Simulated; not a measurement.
# Zr3ZnN: what a guessed cell relaxes into, part 2 of 2

The task: take a trial cell of Zr3ZnN to zero force and stress.

DFT PBE, scalar-relativistic, plane waves, PAW. Earlier steps stand in the parts before.

## Step 4: Spin check on a coarse mesh

Contents of input.yaml:

```yaml
crystal:
  lattice:
    - [4.8973721727, 0.0, 0.0]
    - [0.0, 4.8973721727, 0.0]
    - [0.0, 0.0, 4.8973721727]
  atoms:
    - { symbol: Zr, position: [0.5, 0.5, 0.0], spin: 1.0 }
    - { symbol: Zr, position: [0.5, 0.0, 0.5], spin: 1.0 }
    - { symbol: Zr, position: [0.0, 0.5, 0.5], spin: 1.0 }
    - { symbol: Zn, position: [0.5, 0.5, 0.5] }
    - { symbol: "N", position: [0.0, 0.0, 0.0] }
basis:
  ecutwfc: 420
kpoints:
  mp_grid: { grid: [4, 4, 4] }
hamiltonian:
  xc: pbe
scf:
  occupations: { method: gaussian, width: 0.1 }
  lower_state_search: "off"
output:
  forces: true
  stress: true
  eigenvalues: true
  populations: true
magnetization:
  spin_polarized: true
```

On the command line:

```console
dft run input.yaml --threads 1 --pin off --max-ram 2560MiB --backend cpu --events-out ev --progress --plain --runs-dir out
```

Log:

```text
[... 50 lines left out ...]
SCF 1 converged in 16 iterations: F = -16246.844615 eV  dr2 = 1.32e-8
SCF converged after 16 iterations
Magnetization: 1.3304 μB (27.1652 up, 25.8348 down)
Absolute magnetization: 1.7494 μB (∫|ρ↑−ρ↓|, with the PAW one-centre terms)
Spin contamination: 0.0441 ħ² per cell (⟨S²⟩ above its minimum at these occupations)
Per-site moments (μB) at R_I (Å): [(0.20116966760881652, 1.010083010619375), (0.2011696676088166, 1.010083010619375), (0.2011696676088167, 1.010083010619375), (0.01355973362171522, 1.010083010619375), (-0.19501106101152008, 1.4284730927405673)]
Free energy (F): -16246.844615 eV
Harris-Foulkes:  -16246.844615 eV  (|F-HF|=1.13e-8)
Internal energy: -16246.813473 eV  (E = F + TS)
E sigma→0 (E₀):  -16246.829044 eV
Entropy (-TS):   -0.031142 eV (-6.228 meV/atom)
Fermi energy:    9.435392 eV
--- Per-component energies (eV) ---
  E_band       = -430.089047
  E_kinetic    = 1242.095212
  E_local      = -4926.692756  (includes V_loc(G=0)·N_el)
  E_nonlocal   = 891.322429
  E_hartree    = 1845.720897
  E_xc         = -678.205539
  E_vxc        = -695.241773  (∫ρ·V_xc dr)
  E_paw        = -10802.600133  (= ΣΔE_a)
  E_vpaw       = -633.017794  (= ΣTr[D̂ρ^β])
  E_aug_tail   = -0.000196  (compensation charges beyond the density's cutoff)
  E_ewald      = -3818.453387
  E_smearing   = -0.031142  (= −TS)
  E_closure    = -0.000000  (closes the sum)
  Σ components = -16246.844615   (vs F -16246.844615, Δ=0.00e0)
--- Forces (eV/Å), atoms counted from 1 ---
  atom   1  Zr     0.00000000     0.00000000    -0.00000000
  atom   2  Zr     0.00000000    -0.00000000     0.00000000
  atom   3  Zr     0.00000000    -0.00000000     0.00000000
  atom   4  Zn     0.00000000    -0.00000000     0.00000000
  atom   5  N     -0.00000000     0.00000000     0.00000000
  max |Σ_I F_I| component: 1.16e-28 eV/Å
--- Stress (GPa, compression-positive) ---
        0.425951      -0.000000       0.000000
       -0.000000       0.425951       0.000000
        0.000000       0.000000       0.425951
  P = ⅓ Tr σ = 0.4260 GPa (4.260 kbar)
--- Band table (eV; the first three rows and the last of 20) ---
  k-point 0 ↑: bands = ["-40.1346", "-40.0802", "-40.0802", "-18.3072", "-18.3072", "-18.3072", "-18.1472", "-18.1472", "-18.1472", "-17.9711", "-17.9711", "-17.9711", "-2.5112", "1.0685", "1.0685", "1.2380", "1.2380", "1.2380", "2.4226", "7.5545", "8.1249", "8.1249", "8.2436", "8.2436", "8.2436", "8.4512", "8.4512", "8.4512", "11.1443", "11.1443", "11.1443", "11.3163", "11.3163", "11.3163"]
  k-point 1 ↑: bands = ["-40.1276", "-40.0867", "-40.0802", "-18.2825", "-18.2825", "-18.2719", "-18.1557", "-18.1557", "-18.1492", "-18.0286", "-17.9888", "-17.9888", "-2.4815", "1.0698", "1.1701", "1.2404", "1.2875", "1.2875", "2.8455", "6.9742", "7.9519", "7.9740", "7.9740", "8.5606", "8.5709", "8.6050", "8.6050", "9.1372", "9.8220", "10.6503", "10.6503", "10.8683", "11.4057", "11.4057"]
  k-point 2 ↑: bands = ["-40.1165", "-40.0972", "-40.0801", "-18.2480", "-18.2480", "-18.2013", "-18.1732", "-18.1732", "-18.1511", "-18.1214", "-18.0074", "-18.0074", "-2.4517", "1.0712", "1.2411", "1.2429", "1.3384", "1.3384", "3.4931", "6.6914", "7.2767", "7.8152", "7.8152", "8.6507", "8.6507", "8.7182", "9.2676", "9.2822", "9.6784", "10.2132", "10.2132", "10.5755", "11.0815", "11.3748"]
  k-point 9 ↓: bands = ["-39.9169", "-39.9169", "-39.9169", "-18.2695", "-18.0529", "-18.0529", "-18.0529", "-17.8211", "-17.8211", "-17.8000", "-17.8000", "-17.8000", "-2.7437", "1.4527", "1.4527", "1.4527", "1.5110", "1.5110", "6.2383", "6.2383", "6.2383", "6.2586", "7.7170", "7.7170", "7.7170", "9.2109", "10.0227", "10.0227", "10.0227", "10.5173", "10.5173", "10.5173", "11.9511", "11.9511"]
--- Löwdin populations: 5 sites ---
  site symbol       q [e]    m [muB]
     0     Zr     11.9301     0.4949
     1     Zr     11.9301     0.4949
     2     Zr     11.9301     0.4949
     3     Zn     10.8906     0.0057
     4      N      5.7401    -0.2183
  spilling = 0.010925 (of n_electrons = 53.000000)
```

It took 14 s on 1 thread of Intel Xeon at 2.70GHz, shared host; peak memory 0.46 GiB.

By site:

| atom | moment in the atom's sphere (μB) | Löwdin electrons |
| --- | --- | --- |
| Zr1 | 0.20 | 11.93 |
| Zr2 | 0.20 | 11.93 |
| Zr3 | 0.20 | 11.93 |
| Zn4 | 0.01 | 10.89 |
| N5 | -0.20 | 5.74 |

The Löwdin counts miss 0.58 of the 53 electrons, which the atomic orbitals do not span, so they are no charges.

The same cell is solved with trial moments on Zr. The largest site moment that stays is 0.20 μB and the cell's total 1.33 μB. The workflow keeps spin only above 0.25 μB on a site, so the next run goes without spin, although a moment survived, so a magnetic state may lie a little lower.

## Step 5: Relaxation on the finer mesh

The end of the coarse run is made exact in the group found at a tolerance of 0.06 Å and reduced to its primitive cell.

Contents of input.yaml:

```yaml
crystal:
  lattice:
    - [4.8973721727, 0.0, 0.0]
    - [0.0, 4.8973721727, 0.0]
    - [0.0, 0.0, 4.8973721727]
  atoms:
    - { symbol: Zr, position: [0.5, 0.5, 0.0] }
    - { symbol: Zr, position: [0.5, 0.0, 0.5] }
    - { symbol: Zr, position: [0.0, 0.5, 0.5] }
    - { symbol: Zn, position: [0.5, 0.5, 0.5] }
    - { symbol: "N", position: [0.0, 0.0, 0.0] }
basis:
  ecutwfc: 420
kpoints:
  mp_grid: { grid: [8, 8, 8] }
hamiltonian:
  xc: pbe
scf:
  occupations: { method: gaussian, width: 0.1 }
output:
  forces: true
  stress: true
  eigenvalues: true
relax:
  adjacent_minimum: "off"
  f_tol: 0.01
  max_steps: 80
  cell: { stress_tol: 0.05 }
```

On the command line:

```console
dft run input.yaml --threads 1 --pin off --max-ram 2560MiB --backend cpu --events-out ev --progress --plain --runs-dir out
```

Log:

```text
Warning: RAYON_NUM_THREADS=1 ignored (pool sized by the plan → 1); use --threads N
Engine: dft, x86_64-unknown-linux-gnu
Pseudopotentials: kind: paw
Pseudopotential: Zr, paw, valence charge 12, recommended cutoff 420 eV (normal), Zr.paw
Pseudopotential: Zn, paw, valence charge 12, recommended cutoff 420 eV (normal), Zn.paw
Pseudopotential: N, paw, valence charge 5, recommended cutoff 420 eV (normal), N.paw
Functional definition: PBE
  parameter kappa = 0.804
  parameter beta = 0.06672455060314922
  exchange = pbe_x(kappa = kappa, mu = beta*pi^2/3)
  correlation = pbe_c(beta = beta)
Crystal: 5 atoms, lattice volume = 117.460 Å³
Basis set: ecut = 420 eV, 2301 PW (Γ), exchange–correlation on 72×72×72 points (8 copies of the dense FFT grid, shifted against one another)
Bands: 32, of which v1, the nominal top of the filled ones, is band 27 counted from 1 (26 counted from 0)
Symmetry: 48 space group operations
Space group: Pm-3m (ITA 221), of the structure as read, at distance tolerance 4.9e-5 Å
k-points: 35 of 512
Non-local potential: Zr, projectors of the file, l = 0: 3, l = 1: 2, l = 2: 2, l = 3: 2
Non-local potential: Zn, projectors of the file, l = 0: 2, l = 1: 2, l = 2: 3, l = 3: 1
Non-local potential: N, projectors of the file, l = 0: 2, l = 1: 2, l = 2: 1
PAW form: soft (Blöchl's): semilocal exchange-correlation on the pseudo side does not see the compensation charge
PAW one-centre angular grid: Zr, 590 points (default); XC on 64 Gauss nodes
PAW one-centre angular grid: Zn, 590 points (default); XC on 64 Gauss nodes
PAW one-centre angular grid: N, 110 points (default); XC on 64 Gauss nodes
Initial density: superposition of atomic densities (neutral atoms: chi_scale 0, normalization atom), corrected by the library's trained network
Initial wavefunctions: pseudopotential atomic-orbital guess
Functional: x = pbe(κ = 0.804, μ = 0.2195149727645171), c = pbe(β = 0.06672455060314922)
SCF iter   1: F=—  HF=-16246.869759 eV  |F-HF|=—  |Δ(HF+E_count)|=         —  Δρ=6.13e-3  dr2=5.90e-2  ethr=1.77e-3  ⟨swp⟩=4.1  Hψ=4380  notcnv=0
preconditioner: auto → Kerker (q_TF=auto, 2.389 Å⁻¹)  [metal: Δε(μ)=0.014 eV  Ē_g=5.691 eV  σ=0.100 eV  W_gap=0.08  n_scr=26 (ndim 8)  ℏωp=18.5 eV  f_vac=0.000  D(μ)=8.06/eV (n_scr^D=80)]
SCF iter   2: F=—  HF=-16246.860055 eV  |F-HF|=—  |Δ(HF+E_count)|=   9.70e-3  Δρ=3.07e-3  dr2=1.90e-2  ethr=1.11e-4  ⟨swp⟩=1.1  Hψ=1428  notcnv=0
SCF iter   3: F=—  HF=-16246.857613 eV  |F-HF|=—  |Δ(HF+E_count)|=   2.44e-3  Δρ=1.87e-3  dr2=3.97e-3  ethr=3.58e-5  ⟨swp⟩=2.0  Hψ=1559  notcnv=0
SCF iter   4: F=—  HF=-16246.856192 eV  |F-HF|=—  |Δ(HF+E_count)|=   1.42e-3  Δρ=8.08e-4  dr2=1.21e-3  ethr=7.49e-6  ⟨swp⟩=2.0  Hψ=1458  notcnv=0
SCF iter   5: F=—  HF=-16246.856000 eV  |F-HF|=—  |Δ(HF+E_count)|=   1.92e-4  Δρ=2.40e-4  dr2=8.95e-5  ethr=2.29e-6  ⟨swp⟩=2.0  Hψ=1539  notcnv=0
SCF iter   6: F=—  HF=-16246.856016 eV  |F-HF|=—  |Δ(HF+E_count)|=   1.63e-5  Δρ=6.96e-5  dr2=5.15e-6  ethr=1.69e-7  ⟨swp⟩=2.0  Hψ=1535  notcnv=0
SCF iter   7: F=—  HF=-16246.856017 eV  |F-HF|=—  |Δ(HF+E_count)|=   2.36e-7  Δρ=1.25e-5  dr2=1.86e-7  ethr=9.72e-9  ⟨swp⟩=2.0  Hψ=1778  notcnv=0
SCF iter   8: F=-16246.856017 eV  HF=-16246.856017 eV  |F-HF|=5.41e-9  |Δ(HF+E_count)|=   6.02e-8  Δρ=4.67e-6  dr2=2.38e-8  ethr=1.89e-10  ⟨swp⟩=4.9  Hψ=3900  notcnv=0
SCF 1 converged in 8 iterations: F = -16246.856017 eV  dr2 = 2.38e-8
relax step   1: F+E_penalty+E_count = -16246.85601668 eV  Δ(F+E_penalty+E_count) = +0.000e0 eV  max|allowed force component| = 3.054e-29 eV/Å  Δτ_max = 0.0000 Å  P = +0.084 GPa  Ω = 117.460 Å³  (8 SCF iters, dr2 threshold 1.00e-7 eV, accepted)
Crystal: 5 atoms, lattice volume = 117.635 Å³
Basis set: ecut = 420 eV, 2325 PW (Γ), exchange–correlation on 72×72×72 points (8 copies of the dense FFT grid, shifted against one another)
Initial density: handed on by an earlier stage of this run
Initial wavefunctions: those handed on with the density
iter 1 solved again at ethr=5.73e-7 eV; its pass at ethr=3.10e-3 eV (dr2=3.04e-4 eV) is discarded
SCF iter   1: F=—  HF=-16246.855953 eV  |F-HF|=—  |Δ(HF+E_count)|=         —  Δρ=3.35e-4  dr2=3.01e-4  ethr=5.73e-7  ⟨swp⟩=1.0  Hψ=4421  notcnv=0
preconditioner: auto → Kerker (q_TF=auto, 2.389 Å⁻¹)  [metal: Δε(μ)=0.008 eV  Ē_g=5.666 eV  σ=0.100 eV  W_gap=0.05  n_scr=26 (ndim 8)  ℏωp=18.4 eV  f_vac=0.000  D(μ)=8.15/eV (n_scr^D=80)]
SCF iter   2: F=—  HF=-16246.855930 eV  |F-HF|=—  |Δ(HF+E_count)|=   2.32e-5  Δρ=1.01e-4  dr2=4.20e-5  ethr=5.68e-7  ⟨swp⟩=1.6  Hψ=1168  notcnv=0
SCF iter   3: F=—  HF=-16246.855941 eV  |F-HF|=—  |Δ(HF+E_count)|=   1.09e-5  Δρ=4.02e-5  dr2=3.24e-6  ethr=7.92e-8  ⟨swp⟩=1.7  Hψ=1187  notcnv=0
SCF iter   4: F=—  HF=-16246.855937 eV  |F-HF|=—  |Δ(HF+E_count)|=   3.88e-6  Δρ=3.26e-5  dr2=1.62e-6  ethr=6.11e-9  ⟨swp⟩=2.1  Hψ=1473  notcnv=0
SCF iter   5: F=—  HF=-16246.855936 eV  |F-HF|=—  |Δ(HF+E_count)|=   4.52e-7  Δρ=8.06e-6  dr2=7.03e-8  ethr=3.06e-9  ⟨swp⟩=2.0  Hψ=1575  notcnv=0
SCF iter   6: F=-16246.855936 eV  HF=-16246.855936 eV  |F-HF|=1.22e-10  |Δ(HF+E_count)|=   2.27e-9  Δρ=2.54e-6  dr2=4.76e-9  ethr=3.30e-11  ⟨swp⟩=4.0  Hψ=3624  notcnv=0
SCF 2 converged in 6 iterations: F = -16246.855936 eV  dr2 = 4.76e-9
relax step   2: F+E_penalty+E_count = -16246.85593634 eV  Δ(F+E_penalty+E_count) = +8.034e-5 eV  max|allowed force component| = 5.543e-30 eV/Å  Δτ_max = 0.0000 Å  P = -0.032 GPa  Ω = 117.635 Å³  energy of the carried Pulay correction = -1.083e-4 eV  (6 SCF iters, dr2 threshold 1.75e-8 eV, accepted)
Initial wavefunctions: pseudopotential atomic-orbital guess (no wavefunctions were taken with the density)
iter 1 solved again at ethr=1.12e-7 eV; its pass at ethr=3.10e-3 eV (dr2=5.94e-5 eV) is discarded
SCF iter   1: F=—  HF=-16246.856034 eV  |F-HF|=—  |Δ(HF+E_count)|=         —  Δρ=3.30e-5  dr2=3.54e-8  ethr=1.12e-7  ⟨swp⟩=3.0  Hψ=7778  notcnv=0
preconditioner: auto → Kerker (q_TF=auto, 2.389 Å⁻¹)  [metal: Δε(μ)=0.008 eV  Ē_g=5.665 eV  σ=0.100 eV  W_gap=0.04  n_scr=26 (ndim 8)  ℏωp=18.4 eV  f_vac=0.000  D(μ)=8.15/eV (n_scr^D=80)]
SCF iter   2: F=—  HF=-16246.856058 eV  |F-HF|=—  |Δ(HF+E_count)|=   2.40e-5  Δρ=1.68e-5  dr2=1.19e-8  ethr=6.67e-11  ⟨swp⟩=2.1  Hψ=1646  notcnv=0
SCF iter   3: F=—  HF=-16246.856061 eV  |F-HF|=—  |Δ(HF+E_count)|=   2.39e-6  Δρ=1.97e-6  dr2=2.28e-9  ethr=2.24e-11  ⟨swp⟩=2.1  Hψ=1511  notcnv=0
SCF iter   4: F=—  HF=-16246.856061 eV  |F-HF|=—  |Δ(HF+E_count)|=  3.06e-10  Δρ=4.10e-7  dr2=1.98e-10  ethr=4.31e-12  ⟨swp⟩=2.0  Hψ=1480  notcnv=0
iter 5 did not close the SCF: its close was put off for the readings that it lacked (scf_convergence_deferred on its scf_iter line)
SCF iter   5: F=-16246.856061 eV  HF=-16246.856061 eV  |F-HF|=5.46e-12  |Δ(HF+E_count)|=  2.09e-10  Δρ=1.49e-7  dr2=4.57e-11  ethr=1.00e-12  ⟨swp⟩=2.0  Hψ=1358  notcnv=0
SCF iter   6: F=-16246.856061 eV  HF=-16246.856061 eV  |F-HF|=1.82e-12  |Δ(HF+E_count)|=  2.36e-11  Δρ=9.56e-8  dr2=1.39e-11  ethr=1.00e-12  ⟨swp⟩=2.2  Hψ=3320  notcnv=0
SCF 3 converged in 6 iterations: F = -16246.856061 eV  dr2 = 1.39e-11
relax step   3: F+E_penalty+E_count = -16246.85606052 eV  Δ(F+E_penalty+E_count) = -1.242e-4 eV  max|allowed force component| = 9.940e-30 eV/Å  Δτ_max = 0.0000 Å  P = -0.031 GPa  Ω = 117.635 Å³  stress off target by 3.10e-2 GPa  SCF on the basis re-selected at this cell (its energy is not comparable with the rows above)  (6 SCF iters)
basis re-selected at this cell: Δ(F+E_penalty+E_count) = -1.242e-4 eV, ΔP = +0.001 GPa vs the last step (what re-selecting the basis moved, of the pressure what is left beyond the Pulay correction that the steps carried, after the strain that the cell walked since its last selection, with what the two solves' SCF thresholds leave and, on support functions, any second-order correction that the steps lacked; it is no measure of the basis error at this ecutwfc). This SCF's stress stands 3.10e-2 GPa from its target on what of the cell is left free (relax.cell.stress_tol is 5.00e-2 GPa) and its largest allowed force component is 9.94e-30 eV/Å (relax.f_tol is 1.00e-2 eV/Å): within both
SCF converged after 6 iterations
Free energy (F): -16246.856061 eV
Harris-Foulkes:  -16246.856061 eV  (|F-HF|=1.82e-12)
Internal energy: -16246.815287 eV  (E = F + TS)
E sigma→0 (E₀):  -16246.835674 eV
Entropy (-TS):   -0.040774 eV (-8.155 meV/atom)
Fermi energy:    9.421491 eV
--- Per-component energies (eV) ---
  E_band       = -431.781505
  E_kinetic    = 1241.471490
  E_local      = -4928.323478  (includes V_loc(G=0)·N_el)
  E_nonlocal   = 891.212748
  E_hartree    = 1845.777384
  E_xc         = -677.902662
  E_vxc        = -694.839802  (∫ρ·V_xc dr)
  E_paw        = -10802.490475  (= ΣΔE_a)
  E_vpaw       = -632.857249  (= ΣTr[D̂ρ^β])
  E_aug_tail   = -0.000190  (compensation charges beyond the density's cutoff)
  E_ewald      = -3816.560104
  E_smearing   = -0.040774  (= −TS)
  E_closure    = 0.000000  (closes the sum)
  Σ components = -16246.856061   (vs F -16246.856061, Δ=0.00e0)
--- Forces (eV/Å), atoms counted from 1 ---
  atom   1  Zr     0.00000000    -0.00000000    -0.00000000
  atom   2  Zr     0.00000000     0.00000000    -0.00000000
  atom   3  Zr    -0.00000000     0.00000000     0.00000000
  atom   4  Zn    -0.00000000     0.00000000     0.00000000
  atom   5  N      0.00000000     0.00000000     0.00000000
  max |Σ_I F_I| component: 5.09e-30 eV/Å
--- Stress (GPa, compression-positive) ---
       -0.031047      -0.000000      -0.000000
       -0.000000      -0.031047      -0.000000
       -0.000000      -0.000000      -0.031047
  P = ⅓ Tr σ = -0.0310 GPa (-0.310 kbar)
--- Band table (eV; the first three rows and the last of 35) ---
  k-point 0: bands = ["-40.0827", "-40.0289", "-40.0289", "-18.2374", "-18.2374", "-18.2374", "-18.0613", "-18.0613", "-18.0613", "-17.9173", "-17.9173", "-17.9173", "-2.6832", "1.0357", "1.0357", "1.2147", "1.2147", "1.2147", "2.4285", "7.7283", "8.1360", "8.1360", "8.1360", "8.3642", "8.3642", "8.5448", "8.5448", "8.5448", "11.2517", "11.2517", "11.2517", "11.3139"]
  k-point 1: bands = ["-40.0808", "-40.0306", "-40.0289", "-18.2307", "-18.2307", "-18.2283", "-18.0634", "-18.0634", "-18.0619", "-17.9328", "-17.9224", "-17.9224", "-2.6753", "1.0360", "1.0690", "1.2154", "1.2287", "1.2287", "2.5362", "7.4557", "8.0565", "8.0565", "8.0575", "8.4774", "8.5775", "8.5953", "8.5953", "8.8166", "10.6813", "11.0633", "11.0633", "11.1722"]
  k-point 2: bands = ["-40.0757", "-40.0353", "-40.0289", "-18.2127", "-18.2127", "-18.2016", "-18.0699", "-18.0699", "-18.0632", "-17.9752", "-17.9350", "-17.9350", "-2.6562", "1.0370", "1.1372", "1.2170", "1.2629", "1.2629", "2.8509", "7.0444", "7.9144", "7.9144", "8.1108", "8.6635", "8.6673", "8.6673", "8.7973", "9.2480", "9.7979", "10.6646", "10.6646", "10.9774"]
  k-point 34: bands = ["-40.0455", "-40.0455", "-40.0455", "-18.3773", "-18.2160", "-18.2160", "-18.2160", "-17.9622", "-17.9622", "-17.9622", "-17.9307", "-17.9307", "-2.6144", "1.4008", "1.4008", "1.4008", "1.4671", "1.4671", "6.1162", "6.1162", "6.1162", "6.1902", "7.7419", "7.7419", "7.7419", "9.0500", "9.7849", "9.7849", "9.7849", "10.3345", "10.3345", "10.3345"]
--- Relaxed structure (2 steps of the walk, 2 accepted, 1 SCFs on fresh bases) ---
  F+E_penalty+E_count = -16246.85606052 eV   max|allowed force component| = 9.940e-30 eV/Å   (the final SCF, on the basis selected at the relaxed cell)
  cell:  # Å, volume = 117.6347 Å³
    - [4.899801615431567, -5.0154425635084264e-37, -2.4074124304840445e-35]
    - [-5.0154425635084264e-37, 4.899801615431567, 0.0]
    - [-2.4074124304840445e-35, 0.0, 4.899801615431567]
  atoms:
    - { symbol: Zr, position: [0.5, 0.5, -1.9202042391228548e-39] }
    - { symbol: Zr, position: [0.5, -2.0162144510784515e-38, 0.5] }
    - { symbol: Zr, position: [2.560272318829716e-38, 0.5, 0.5] }
    - { symbol: Zn, position: [0.5, 0.5, 0.5] }
    - { symbol: N, position: [6.40068079707445e-38, -3.296350610493342e-38, -1.920204239122335e-39] }
```

Run time: 43 s. Hardware: 1 thread of Intel Xeon at 2.70GHz, shared host; peak memory 0.48 GiB.

Step by step:

| step | E - E(step 1) (eV/cell) | largest force component (eV/Å) | pressure (GPa) | volume (Å³) |
| --- | --- | --- | --- | --- |
| 1 | 0.0000 | 0.0000 | 0.08 | 117.46 |
| 2 | 0.0001 | 0.0000 | -0.03 | 117.63 |
| 3 | 0.0000 | 0.0000 | -0.03 | 117.63 |

Step 1 is the start. Step 3 repeats the geometry before it on a plane-wave basis chosen anew for that cell, so its energy need not be comparable with the rows above.

|  | before | after | change |
| --- | --- | --- | --- |
| a (Å) | 4.897 | 4.900 | 0.0 % |
| b (Å) | 4.897 | 4.900 | 0.0 % |
| c (Å) | 4.897 | 4.900 | 0.0 % |
| volume (Å³/atom) | 23.49 | 23.53 | +0.1 % |
| shortest distance (Å) | 2.449 | 2.450 | 0.0 % |
| space group (0.01 Å) | Pm-3m | Pm-3m | same |

The run keeps the 48 symmetry operations of the start, so it could not have lowered the symmetry.

## Step 6: What came out

The summary covers parts 1 to 2. Changes of volume or cell count from the first structure of part 1.

```
                                                              quantity                                                                      value
                                symmetry at the end (tolerance 0.05 Å)                                                space group Pm-3m (No. 221)
                                                     conventional cell  a = 4.900 Å, b = 4.900 Å, c = 4.900 Å, α = 90.00°, β = 90.00°, γ = 90.00°
                                                                volume                                                              23.53 Å³/atom
energy over the elements (uncorrected; H, N, O, F and Cl as molecules)                                                              +1.54 eV/atom
                                                       gap on the mesh                                                               none (metal)
```

In words: The space group Pm-3m (No. 221) is kept, and the volume per atom grows by 46.9 % from the first guess. The formation energy is positive, so the separate elements lie lower. No finished test with a distortion of lower symmetry is shown, so the end may be a saddle point. Some metallic runs here have no spin polarisation while others do, so their energies compare only roughly. Other magnetic orders were not searched.
